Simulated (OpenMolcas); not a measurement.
# Co³⁺ among point charges: CASSCF and CASPT2 levels and susceptibility, part 2 of 2

How does a field of 6 point charges split the states of Co³⁺, and what χT follows?

OpenMolcas 26.06; ANO-RCC-VDZP, DKH2, active space 6 electrons in 5 orbitals (3d), orbitals: per spin and parity. Surroundings: 6 point charges of -2.2 e arranged as an octahedron (Oh), 1.92 Å from the ion.

**7. CASPT2: IPEA 0.25, imaginary shift 0.1 (closed shells correlated: 3s 3p)**

File a.inp:

```
>>> COPY JOB001 $Project.JobIph
&CASPT2
Multistate=5 1 2 3 4 5
NoMult
Frozen=2 3
IPEA=0.25
Imaginary=0.1
MaxIter=60
WThr=0.0 0.3 0.05
PrWF=0.5
NoMix
>>> COPY JOB002 $Project.JobIph
&CASPT2
Multistate=45 1 2 3 4 5 6 7 8 9 10 11 12 13 14 15 16 17 18 19 20 21 22
23 24 25 26 27 28 29 30 31 32 33 34 35 36 37 38 39 40 41 42 43 44 45
NoMult
Frozen=2 3
IPEA=0.25
Imaginary=0.1
MaxIter=60
WThr=0.0 0.3 0.05
PrWF=0.5
NoMix
>>> COPY JOB003 $Project.JobIph
&CASPT2
Multistate=50 1 2 3 4 5 6 7 8 9 10 11 12 13 14 15 16 17 18 19 20 21 22
23 24 25 26 27 28 29 30 31 32 33 34 35 36 37 38 39 40 41 42 43 44 45 46
47 48 49 50
NoMult
Frozen=2 3
IPEA=0.25
Imaginary=0.1
MaxIter=60
WThr=0.0 0.3 0.05
PrWF=0.5
NoMix
```

The program printed:

```text
Orbital specifications:
      -----------------------

      Symmetry species                           1   2
                                                ag  au
      Frozen orbitals                            2   3
      Inactive orbitals                          1   3
      Active orbitals                            5   0
      Secondary orbitals                         7  13
      Deleted orbitals                           0   0
      Number of basis functions                 15  19
Type of calculation                        SS-CASPT2
      Fock operator                              state-specific
      IPEA shift                                 0.25
      Real shift                                 0.00
      Imaginary shift                            0.10
      The input orbitals will be transformed to quasi-canonical
Reference energy:       -1400.7728608444
      E2 (Non-variational):      -0.3124436705
      Shift correction:          -0.0000860280
      E2 (Variational):          -0.3125296985
      Total energy:           -1401.0853905429
      Residual norm:              0.0000000901
      Reference weight:           0.95551
      Contributions to the CASPT2 correlation energy
      Active & Virtual Only:         -0.0957552610
      One Inactive Excited:          -0.1505399341
      Two Inactive Excited:          -0.0661484753
Reference energy:       -1400.7728608444
      E2 (Non-variational):      -0.3124434389
      Shift correction:          -0.0000860193
      E2 (Variational):          -0.3125294582
      Total energy:           -1401.0853903027
      Residual norm:              0.0000000900
      Reference weight:           0.95551
      Contributions to the CASPT2 correlation energy
      Active & Virtual Only:         -0.0957550586
      One Inactive Excited:          -0.1505398856
      Two Inactive Excited:          -0.0661484946
::    CASPT2 Root  1     Total energy:  -1401.08539054
::    CASPT2 Root  2     Total energy:  -1401.08539030
::    CASPT2 Root  3     Total energy:  -1401.08539062
::    CASPT2 Root  4     Total energy:  -1401.05850995
::    CASPT2 Root  5     Total energy:  -1401.05850809
Orbital specifications:
      -----------------------

      Symmetry species                           1   2
                                                ag  au
      Frozen orbitals                            2   3
      Inactive orbitals                          1   3
      Active orbitals                            5   0
      Secondary orbitals                         7  13
      Deleted orbitals                           0   0
      Number of basis functions                 15  19
Type of calculation                        SS-CASPT2
      Fock operator                              state-specific
      IPEA shift                                 0.25
      Real shift                                 0.00
      Imaginary shift                            0.10
      The input orbitals will be transformed to quasi-canonical
Reference energy:       -1400.6653144180
      E2 (Non-variational):      -0.3195374692
      Shift correction:          -0.0000875885
      E2 (Variational):          -0.3196250577
      Total energy:           -1400.9849394757
      Residual norm:              0.0000005016
      Reference weight:           0.95472
      Contributions to the CASPT2 correlation energy
      Active & Virtual Only:         -0.0975363829
      One Inactive Excited:          -0.1567695016
      Two Inactive Excited:          -0.0652315848
Reference energy:       -1400.6653144180
      E2 (Non-variational):      -0.3200222182
      Shift correction:          -0.0000880438
      E2 (Variational):          -0.3201102620
      Total energy:           -1400.9854246800
      Residual norm:              0.0000006387
      Reference weight:           0.95456
      Contributions to the CASPT2 correlation energy
      Active & Virtual Only:         -0.0977291851
      One Inactive Excited:          -0.1569893948
      Two Inactive Excited:          -0.0653036383
::    CASPT2 Root  1     Total energy:  -1400.98493948
::    CASPT2 Root  2     Total energy:  -1400.98542468
::    CASPT2 Root  3     Total energy:  -1400.98523666
::    CASPT2 Root  4     Total energy:  -1400.97500871
::    CASPT2 Root  5     Total energy:  -1400.97454858
::    CASPT2 Root  6     Total energy:  -1400.97517949
::    CASPT2 Root  7     Total energy:  -1400.96979820
::    CASPT2 Root  8     Total energy:  -1400.97027699
::    CASPT2 Root  9     Total energy:  -1400.97022908
::    CASPT2 Root 10     Total energy:  -1400.95926426
::    CASPT2 Root 11     Total energy:  -1400.95930506
::    CASPT2 Root 12     Total energy:  -1400.96359804
::    CASPT2 Root 13     Total energy:  -1400.96460765
::    CASPT2 Root 14     Total energy:  -1400.96454045
::    CASPT2 Root 15     Total energy:  -1400.95694060
::    CASPT2 Root 16     Total energy:  -1400.95694059
::    CASPT2 Root 17     Total energy:  -1400.95695383
::    CASPT2 Root 18     Total energy:  -1400.95004139
::    CASPT2 Root 19     Total energy:  -1400.94252858
::    CASPT2 Root 20     Total energy:  -1400.94269366
::    CASPT2 Root 21     Total energy:  -1400.94293750
::    CASPT2 Root 22     Total energy:  -1400.94647032
::    CASPT2 Root 23     Total energy:  -1400.94637011
::    CASPT2 Root 24     Total energy:  -1400.94644945
::    CASPT2 Root 25     Total energy:  -1400.93402797
::    CASPT2 Root 26     Total energy:  -1400.93417284
::    CASPT2 Root 27     Total energy:  -1400.92486152
::    CASPT2 Root 28     Total energy:  -1400.91705585
::    CASPT2 Root 29     Total energy:  -1400.91704593
::    CASPT2 Root 30     Total energy:  -1400.91702477
Orbital specifications:
      -----------------------

      Symmetry species                           1   2
                                                ag  au
      Frozen orbitals                            2   3
      Inactive orbitals                          1   3
      Active orbitals                            5   0
      Secondary orbitals                         7  13
      Deleted orbitals                           0   0
      Number of basis functions                 15  19
Type of calculation                        SS-CASPT2
      Fock operator                              state-specific
      IPEA shift                                 0.25
      Real shift                                 0.00
      Imaginary shift                            0.10
      The input orbitals will be transformed to quasi-canonical
Reference energy:       -1400.6233559135
      E2 (Non-variational):      -0.3150118386
      Shift correction:          -0.0000744702
      E2 (Variational):          -0.3150863088
      Total energy:           -1400.9384422223
      Residual norm:              0.0000002196
      Reference weight:           0.95701
      Contributions to the CASPT2 correlation energy
      Active & Virtual Only:         -0.0963899235
      One Inactive Excited:          -0.1533850444
      Two Inactive Excited:          -0.0652368707
Reference energy:       -1400.6109510740
      E2 (Non-variational):      -0.3175300189
      Shift correction:          -0.0000814814
      E2 (Variational):          -0.3176115003
      Total energy:           -1400.9285625744
      Residual norm:              0.0000005816
      Reference weight:           0.95567
      Contributions to the CASPT2 correlation energy
      Active & Virtual Only:         -0.0959340697
      One Inactive Excited:          -0.1592979066
      Two Inactive Excited:          -0.0622980426
::    CASPT2 Root  1     Total energy:  -1400.93844222
::    CASPT2 Root  2     Total energy:  -1400.92856257
::    CASPT2 Root  3     Total energy:  -1400.93040722
::    CASPT2 Root  4     Total energy:  -1400.93056106
::    CASPT2 Root  5     Total energy:  -1400.91757482
::    CASPT2 Root  6     Total energy:  -1400.91736611
::    CASPT2 Root  7     Total energy:  -1400.91744116
::    CASPT2 Root  8     Total energy:  -1400.91058370
::    CASPT2 Root  9     Total energy:  -1400.91029314
::    CASPT2 Root 10     Total energy:  -1400.91048113
::    CASPT2 Root 11     Total energy:  -1400.90011405
::    CASPT2 Root 12     Total energy:  -1400.90021065
::    CASPT2 Root 13     Total energy:  -1400.90025168
::    CASPT2 Root 14     Total energy:  -1400.89987536
::    CASPT2 Root 15     Total energy:  -1400.90317605
::    CASPT2 Root 16     Total energy:  -1400.90262278
::    CASPT2 Root 17     Total energy:  -1400.90254278
::    CASPT2 Root 18     Total energy:  -1400.88845045
::    CASPT2 Root 19     Total energy:  -1400.88859897
::    CASPT2 Root 20     Total energy:  -1400.88365458
::    CASPT2 Root 21     Total energy:  -1400.88360255
::    CASPT2 Root 22     Total energy:  -1400.88401557
::    CASPT2 Root 23     Total energy:  -1400.87318917
::    CASPT2 Root 24     Total energy:  -1400.88688279
::    CASPT2 Root 25     Total energy:  -1400.88678377
::    CASPT2 Root 26     Total energy:  -1400.88679536
::    CASPT2 Root 27     Total energy:  -1400.86231458
::    CASPT2 Root 28     Total energy:  -1400.86229530
::    CASPT2 Root 29     Total energy:  -1400.84152182
::    CASPT2 Root 30     Total energy:  -1400.83415480
```

This run: 6.3 s of run time, 1 thread of AMD EPYC 9R14 (Zen 4), shared host.

SS-CASPT2: lowest energy less the reference's lowest, -0.3125 hartree; reference weights 0.945 to 0.957.

Spin-free states, with their symmetry labels:

| state | degeneracy | E (cm-1) | free-ion L (%) |
| --- | --- | --- | --- |
| 5T2 | 3 | 0 | D (100) |
| 5E | 2 | 5900 | D (100) |
| 3T1 | 3 | 21989 | H (72) |
| 3T2 | 3 | 24247 | H (86) |
| 3T1 | 3 | 25303 | H (66) |
| 3T1 | 3 | 26588 | P (66) |
| 3E | 2 | 27677 | H (89) |
| 3T2 | 3 | 28191 | G (58) |
| 3A2 | 1 | 29706 | F (100) |
| 3T2 | 3 | 30498 | F (56) |
| 3T1 | 3 | 31313 | F (42) |
| 1A1 | 1 | 32251 | I (53) |
| 3E | 2 | 33204 | G (87) |
| 1T1 | 3 | 34139 | I (70) |
| 3A1 | 1 | 35232 | G (100) |
| 1T2 | 3 | 36856 | I (97) |
| 3T1 | 3 | 36948 | G (60) |
| 1A1 | 1 | 38388 | I (45) |
| 1E | 2 | 38398 | G (64) |
| 3T2 | 3 | 38853 | D (97) |
| 1T1 | 3 | 40078 | G (70) |
| 1A2 | 1 | 40663 | I (99) |
| 1T2 | 3 | 40664 | I (83) |
| 3E | 2 | 41856 | D (97) |

With spin-orbit coupling:

```
E (cm-1)  Degeneracy  Label  2S+1
       0           3     T2     5
     270           2      E     5
     300           3     T1     5
     660           1     A1     5
     730           3     T1     5
     780           3     T2     5
    6390           1     A2     5
    6400           3     T2     5
    6420           2      E     5
    6440           3     T1     5
    6450           1     A1     5
   22170           2      E     3
   22220           3     T2     3
   22610           1     A1     3
   22670           3     T1     3
   24520           1     A2     3
   24620           3     T2     3
   24700           3     T1     3
   24810           2      E     3
   25620           2      E     3
   25660           3     T1     3
   25700           3     T2     3
   25770           1     A1     3
   26600           2      E     3
```

Powder χT (cm³ K/mol): 3.24 at 2 K, 3.26 at 5 K, 3.31 at 10 K, 3.39 at 20 K, 3.65 at 50 K, 4.01 at 100 K, 4.22 at 150 K, 4.31 at 200 K, 4.34 at 250 K, 4.33 at 300 K.

**8. The methods side by side**

A. CASSCF
B. SS-CASPT2, IPEA 0.25, imaginary shift 0.1 (closed shells correlated: 3s 3p)

| method | ground state | first state of that spin (cm-1) | first gap with spin-orbit (cm-1) | χT at 300 K |
| --- | --- | --- | --- | --- |
| A | 5T2 | 5E 5067 | 263.5 | 4.37 |
| B | 5T2 | 5E 5900 | 269.0 | 4.33 |

**9. What came out**

What follows sums up all 2 parts.

```
                                            quantity                                                                        value
                                              method  SS-CASPT2, IPEA 0.25, imaginary shift 0.1 (closed shells correlated: 3s 3p)
                              spin-free ground state                                              5T2, 3-fold in its orbital part
first state of the same spin within the active space                                                              5E at 5900 cm⁻¹
                                        lowest level                                                                    3-fold T2
                                          next level                                                                   269.0 cm⁻¹
                                         χT at 300 K                                                               4.33 cm³ K/mol
                           effective moment at 300 K                                                                      5.89 μB
```

Cost by method:

| method | time of its own steps | time with the reference |
| --- | --- | --- |
| A. CASSCF | 25 s | 25 s |
| B. SS-CASPT2, IPEA 0.25, imaginary shift 0.1, +3s 3p | 6.3 s | 31 s |

Times are of one thread on a shared host.

What this shows: The spin-free ground state (5T2) comes to 100 % from free-ion D terms and keeps the highest spin of the shell. χT at 300 K is 4.33, against 3.01 cm³ K/mol for the spin alone, so orbital moment adds to it. An active space of the d shell alone favours high spin; real ions in strong fields can be low spin. CASPT2 does not keep the components of a term degenerate, and the means are used. The field of point charges can differ much from that of real complexes. With metal d orbitals alone active, the gaps between spin states are rough; where two lie within a few thousand cm-1, their order is open. Point charges carry no covalency, so the field is a model and not that of real ligands.
